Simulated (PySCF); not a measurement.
**CSe2 (carbon diselenide): levels of theory compared**

Wanted: a comparison of 6 runs (HF/3-21G, B3LYP/aug-cc-pVDZ, BLYP/aug-cc-pVDZ, TPSS/aug-cc-pVDZ, revPBE/aug-cc-pVDZ, wB97X/aug-cc-pVDZ) of CSe2 (carbon diselenide). 

The calculation is run with PySCF 2.14.0.

2 further runs of the same task are left out: 2 set aside as unsound or not needed.

## 1. The structure to begin with

CSe2: 3 atoms, total charge 0, spin state singlet. SMILES: `[Se]=C=[Se]`. Geometry: a GFN2-xTB relaxation, a rough one for these elements and not checked as a minimum.

Bond lengths: Se1–C2 1.682 Å, C2–Se3 1.682 Å. Angles: Se1–C2–Se3 180.0°.

## 2. The energy at HF/3-21G (run 1)

job.py

```python
from pyscf import gto

mol = gto.Mole()
mol.atom = [
    ('Se', (-1.260920, 0.947530, -0.584010)),
    ('C', (0.000150, 0.000280, 0.000100)),
    ('Se', (1.260770, -0.947810, 0.583910)),
]
mol.basis = '3-21g'
mol.verbose = 3
mol.max_memory = 1860
mol.charge = 0
mol.spin = 0
mol.build()

myscf = mol.RHF()
myscf.conv_tol = 1e-10
myscf.kernel()
if not myscf.converged:
    myscf = myscf.newton().run(myscf.mo_coeff, myscf.mo_occ)

e_tot = myscf.e_tot
print('Final energy', e_tot)
```

Run with:

```
$ OMP_NUM_THREADS=1 python job.py
```

Output:

```text
converged SCF energy = -4814.58693584957
Final energy -4814.586935849573
```

It took 1 s on 1 thread of Arm Neoverse V1, shared host; peak memory 0.12 GiB.

## 3. The energy at B3LYP/aug-cc-pVDZ (run 2)

input.py

```python
from pyscf import gto, dft

mol = gto.M(
    atom='''
Se  -1.260920   0.947530  -0.584010
C    0.000150   0.000280   0.000100
Se   1.260770  -0.947810   0.583910
''',
    verbose=3,
    max_memory=1860,
    spin=0,
    basis='aug-cc-pvdz',
)

mf = dft.RKS(mol)
mf.xc = 'b3lyp'
mf.grids.level = 5
mf.conv_tol = 1e-10
mf.kernel()
if not mf.converged:
    mf = mf.newton().run(mf.mo_coeff, mf.mo_occ)

e_tot = mf.e_tot
print('E(%s) = %.9f' % ('B3LYP', e_tot))
```

Run with:

```
$ OMP_NUM_THREADS=1 python input.py
```

Output:

```text
converged SCF energy = -4841.2171072714
E(B3LYP) = -4841.217107271
```

Run time: 14 s. Hardware: 1 thread of Arm Neoverse V1, shared host; peak memory 0.49 GiB.

Runs 3 to 5 aren't shown in full; the table further down has their settings and results.

## 4. A single-point energy at wB97X/aug-cc-pVDZ (run 6)

run.py

```python
# carbon diselenide
from pyscf import gto, dft

mol = gto.Mole()
mol.atom = 'Se -1.260920 0.947530 -0.584010; C 0.000150 0.000280 0.000100; Se 1.260770 -0.947810 0.583910'
mol.verbose = 4
mol.basis = 'aug-cc-pvdz'
mol.spin = 0
mol.max_memory = 1860
mol.build()

mf = dft.RKS(mol)
mf.xc = 'wb97x'
mf.grids.level = 5
mf.conv_tol = 1e-10
mf.kernel()
if not mf.converged:
    mf = mf.newton().run(mf.mo_coeff, mf.mo_occ)

energy = mf.e_tot
print('Final energy', energy)
```

Run with:

```
$ OMP_NUM_THREADS=1 python run.py
```

Output:

```text
PySCF version 2.14.0

[INPUT] num. atoms = 3
[INPUT] num. electrons = 74
[INPUT] charge = 0
[INPUT] spin (= nelec alpha-beta = 2S) = 0
[INPUT] symmetry False subgroup None
[INPUT] Mole.unit = angstrom
[INPUT] Symbol           X                Y                Z      unit          X                Y                Z       unit  Magmom
[INPUT]  1 Se    -1.260920000000   0.947530000000  -0.584010000000 AA   -2.382793464987   1.790572194809  -1.103618954007 Bohr   0.0
[INPUT]  2 C      0.000150000000   0.000280000000   0.000100000000 AA    0.000283458919   0.000529123315   0.000188972612 Bohr   0.0
[INPUT]  3 Se     1.260770000000  -0.947810000000   0.583910000000 AA    2.382510006068  -1.791101318124   1.103429981395 Bohr   0.0

nuclear repulsion = 310.224111996969
number of shells = 26
number of NR pGTOs = 207
number of NR cGTOs = 95
basis = aug-cc-pvdz
ecp = {}

******** <class 'pyscf.dft.rks.RKS'> ********
method = RKS
initial guess = minao
damping factor = 0
level_shift factor = 0
DIIS = <class 'pyscf.scf.diis.CDIIS'>
diis_start_cycle = 1
diis_space = 8
diis_damp = 0
SCF conv_tol = 1e-10
SCF conv_tol_grad = None
SCF max_cycles = 50
direct_scf = True
direct_scf_tol = 1e-13
XC library pyscf.dft.libxc version 7.0.0
    S. Lehtola, C. Steigemann, M. J.T. Oliveira, and M. A.L. Marques.,  SoftwareX 7, 1–5 (2018)
XC functionals = wb97x
radial grids:
    Treutler-Ahlrichs [JCP 102, 346 (1995); DOI:10.1063/1.469408] (M4) radial grids

becke partition: Becke, JCP 88, 2547 (1988); DOI:10.1063/1.454033
pruning grids: <function nwchem_prune>
grids dens level: 5
symmetrized grids: False
atomic radii adjust function: <function treutler_atomic_radii_adjust>
small_rho_cutoff = 0
Set gradient conv threshold to 1e-05
Initial guess from minao.
tot grids = 132456
init E= -4839.84536846957
  HOMO = -0.296209500360958  LUMO = -0.0749904877966434  gap/eV = 6.01968
cycle= 1 E= -4841.12584695837  delta_E= -1.28  |g|= 0.443  |ddm|= 2.02
  HOMO = -0.36206329439102  LUMO = -0.0824855371728073  gap/eV = 7.60770
cycle= 2 E= -4841.06060248881  delta_E= 0.0652  |g|= 0.706  |ddm|= 0.956
  HOMO = -0.346206812255388  LUMO = -0.0207365044498439  gap/eV = 8.85650
cycle= 3 E= -4841.18682622893  delta_E= -0.126  |g|= 0.0298  |ddm|= 0.541
  HOMO = -0.340148491833317  LUMO = -0.0125294479265889  gap/eV = 8.91497
cycle= 4 E= -4841.18712453148  delta_E= -0.000298  |g|= 0.008  |ddm|= 0.084
  HOMO = -0.341058987271414  LUMO = -0.0129278375129823  gap/eV = 8.92890
cycle= 5 E= -4841.18714428249  delta_E= -1.98e-05  |g|= 0.000944  |ddm|= 0.0207
  HOMO = -0.340971546377574  LUMO = -0.013014071331301  gap/eV = 8.92418
cycle= 6 E= -4841.18714495876  delta_E= -6.76e-07  |g|= 0.000249  |ddm|= 0.00599
  HOMO = -0.340957790216896  LUMO = -0.0129988421161882  gap/eV = 8.92422
cycle= 7 E= -4841.18714498228  delta_E= -2.35e-08  |g|= 6.29e-05  |ddm|= 0.000819
  HOMO = -0.340955304962563  LUMO = -0.0129900600251933  gap/eV = 8.92439
cycle= 8 E= -4841.18714498441  delta_E= -2.13e-09  |g|= 1.06e-05  |ddm|= 0.000236
  HOMO = -0.34095458682856  LUMO = -0.0129896170095759  gap/eV = 8.92438
cycle= 9 E= -4841.18714498447  delta_E= -6.37e-11  |g|= 1.57e-06  |ddm|= 3.23e-05
  HOMO = -0.340954677239286  LUMO = -0.0129897314408362  gap/eV = 8.92438
Extra cycle  E= -4841.18714498448  delta_E= -1.36e-11  |g|= 1.47e-06  |ddm|= 4.22e-06
converged SCF energy = -4841.18714498448
Final energy -4841.187144984483
```

Wall time 29 s (1 thread of Arm Neoverse V1, shared host); peak memory 0.49 GiB.

## 5. Overview of the runs

```csv
run,level,integration grid,energy (Eh),dipole moment (D),HOMO energy (eV),LUMO energy (eV),wall time
1,HF/3-21G,–,-4814.586936,0.00,-8.99,1.22,1 s
2,B3LYP/aug-cc-pVDZ,5,-4841.217107,0.00,-7.08,-2.40,14 s
3,BLYP/aug-cc-pVDZ,5,-4841.224566,0.00,-6.14,-2.78,14 s
4,TPSS/aug-cc-pVDZ,5,-4841.028073,0.00,-6.41,-2.89,23 s
5,revPBE/aug-cc-pVDZ,5,-4840.753135,0.00,-6.29,-2.87,13 s
6,wB97X/aug-cc-pVDZ,5,-4841.187145,0.00,-9.28,-0.35,29 s
```

## 6. Results

```
            quantity           value
 run 6: total energy  -4841.18714 Eh
run 6: dipole moment          0.00 D
  run 6: HOMO energy        -9.28 eV
  run 6: LUMO energy        -0.35 eV
run 6: HOMO–LUMO gap         8.92 eV
```

In words: The HOMO–LUMO gap runs from 3.36 eV (BLYP/aug-cc-pVDZ) to 10.21 eV (HF/3-21G). The two ends differ in method and basis. Totals of different functionals can't be ranked against each other. All runs together took 94 s, the longest 29 s.
